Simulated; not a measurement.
Debugging a convergence test of the plane-wave cutoff of ZnSe, space group F-43m (unnamed code's Python interface).

At the Python prompt:
```pycon
>>> import csv
>>> import dft as az
>>> lattice = az.Lattice.of(
...     (0.0, 2.8338, 2.8338),
...     (2.8338, 0.0, 2.8338),
...     (2.8338, 2.8338, 0.0),
... )
>>> sites = [
...     ("Zn", (0.0, 0.0, 0.0)),
...     ("Se", (0.4169, 0.4169, 0.4169)),
... ]
>>> crystal = az.Crystal(lattice=lattice)
>>> for symbol, position in sites:
...     crystal = crystal.atom(symbol, position)
...
>>> crystal.resolved().sites[-1]
Site(symbol='Se', position=(0.4169, 0.4169, 0.4169), moment=None, axis=None, held=None, saved=None)
>>> calculation = (
...     crystal.calculation()
...     .occupations("fixed")
...     .kpoints(mesh=(6, 6, 6))
...     .functional("pbe")
...     .scf(max_iterations=50)
...     .band_table()
... )
>>> rows = []
>>> for value in [300, 350, 400, 450, 500]:
...     r = calculation.basis(value).run().report
...     rows.append((value, r["free_energy_ev"] / len(r["lattice"]["sites"]), r["n_iterations"], r["gap_by_band_count_ev"], r["n_pw"]))
...
DeckWarning: basis.ecutwfc = 300 eV is below the records' recommended 420 eV, and the density's cutoff is lower with it unless basis.ecutrho_ratio is high enough to keep the records' density cutoff: compare with a run at a higher cutoff
DeckWarning: basis.ecutwfc = 350 eV is below the records' recommended 420 eV, and the density's cutoff is lower with it unless basis.ecutrho_ratio is high enough to keep the records' density cutoff: compare with a run at a higher cutoff
DeckWarning: basis.ecutwfc = 400 eV is below the records' recommended 420 eV, and the density's cutoff is lower with it unless basis.ecutrho_ratio is high enough to keep the records' density cutoff: compare with a run at a higher cutoff
>>> with open("ecut.csv", "w", newline="") as handle:
...     writer = csv.writer(handle)
...     writer.writerow(["cutoff (eV)", "F/atom (eV)", "iterations", "gap by band count (eV)", "plane waves"])
...     writer.writerows([round(v, 5) if isinstance(v, float) else v for v in row] for row in rows)
...
71
>>> for row in rows[:-1]:
...     shift = 1000 * (row[1] - rows[-1][1])
...     print(f"{row[0]}: {shift:+.2f} meV/atom" + ("  (within 1 meV)" if abs(shift) < 1 else ""))
...
300: +70.74 meV/atom
350: +5.45 meV/atom
400: +1.77 meV/atom
450: +0.58 meV/atom  (within 1 meV)
```

No error stopped it. What is wrong with the input all the same?

The change:

```diff
--- before
+++ after
@@
     ("Zn", (0.0, 0.0, 0.0)),
-    ("Se", (0.4169, 0.4169, 0.4169)),
+    ("Se", (0.25, 0.25, 0.25)),
 ]
```

Typed at the interpreter:
```pycon
[earlier lines as before]
>>> sites = [
...     ("Zn", (0.0, 0.0, 0.0)),
...     ("Se", (0.25, 0.25, 0.25)),
... ]
>>> crystal = az.Crystal(lattice=lattice)
>>> for symbol, position in sites:
...     crystal = crystal.atom(symbol, position)
...
>>> crystal.resolved().sites[-1]
Site(symbol='Se', position=(0.25, 0.25, 0.25), moment=None, axis=None, held=None, saved=None)
>>> calculation = (
...     crystal.calculation()
...     .occupations("fixed")
...     .kpoints(mesh=(6, 6, 6))
...     .functional("pbe")
...     .scf(max_iterations=50)
...     .band_table()
... )
>>> rows = []
>>> for value in [300, 350, 400, 450, 500]:
...     r = calculation.basis(value).run().report
...     rows.append((value, r["free_energy_ev"] / len(r["lattice"]["sites"]), r["n_iterations"], r["gap_by_band_count_ev"], r["n_pw"]))
...
DeckWarning: basis.ecutwfc = 300 eV is below the records' recommended 420 eV, and the density's cutoff is lower with it unless basis.ecutrho_ratio is high enough to keep the records' density cutoff: compare with a run at a higher cutoff
DeckWarning: basis.ecutwfc = 350 eV is below the records' recommended 420 eV, and the density's cutoff is lower with it unless basis.ecutrho_ratio is high enough to keep the records' density cutoff: compare with a run at a higher cutoff
DeckWarning: basis.ecutwfc = 400 eV is below the records' recommended 420 eV, and the density's cutoff is lower with it unless basis.ecutrho_ratio is high enough to keep the records' density cutoff: compare with a run at a higher cutoff
>>> with open("ecut.csv", "w", newline="") as handle:
...     writer = csv.writer(handle)
...     writer.writerow(["cutoff (eV)", "F/atom (eV)", "iterations", "gap by band count (eV)", "plane waves"])
...     writer.writerows([round(v, 5) if isinstance(v, float) else v for v in row] for row in rows)
...
71
>>> for row in rows[:-1]:
...     shift = 1000 * (row[1] - rows[-1][1])
...     print(f"{row[0]}: {shift:+.2f} meV/atom" + ("  (within 1 meV)" if abs(shift) < 1 else ""))
...
300: +74.27 meV/atom
350: +6.29 meV/atom
400: +1.92 meV/atom
450: +0.62 meV/atom  (within 1 meV)
```

File `ecut.csv` afterwards:
```csv
cutoff (eV),F/atom (eV),iterations,gap by band count (eV),plane waves
300,-4394.6876,6,1.30024,537
350,-4394.75557,6,1.28499,645
400,-4394.75995,6,1.28621,869
450,-4394.76124,6,1.2872,965
500,-4394.76187,6,1.28774,1139
```

Semilocal gaps usually lie well under measured ones. The structure is a deposited one; some such entries were measured under pressure or heat, so a shift against it needn't be the functional's error alone. Gaps and levels are Kohn-Sham values on a finite set of k-points, without spin-orbit coupling. Warnings are shown shortened and without file and line. Shifts are counted from the last row, which is itself no proven limit. Timing: 7 s on 1 thread of Arm Neoverse V1, with other jobs on the host, peak memory 0.35 GiB.
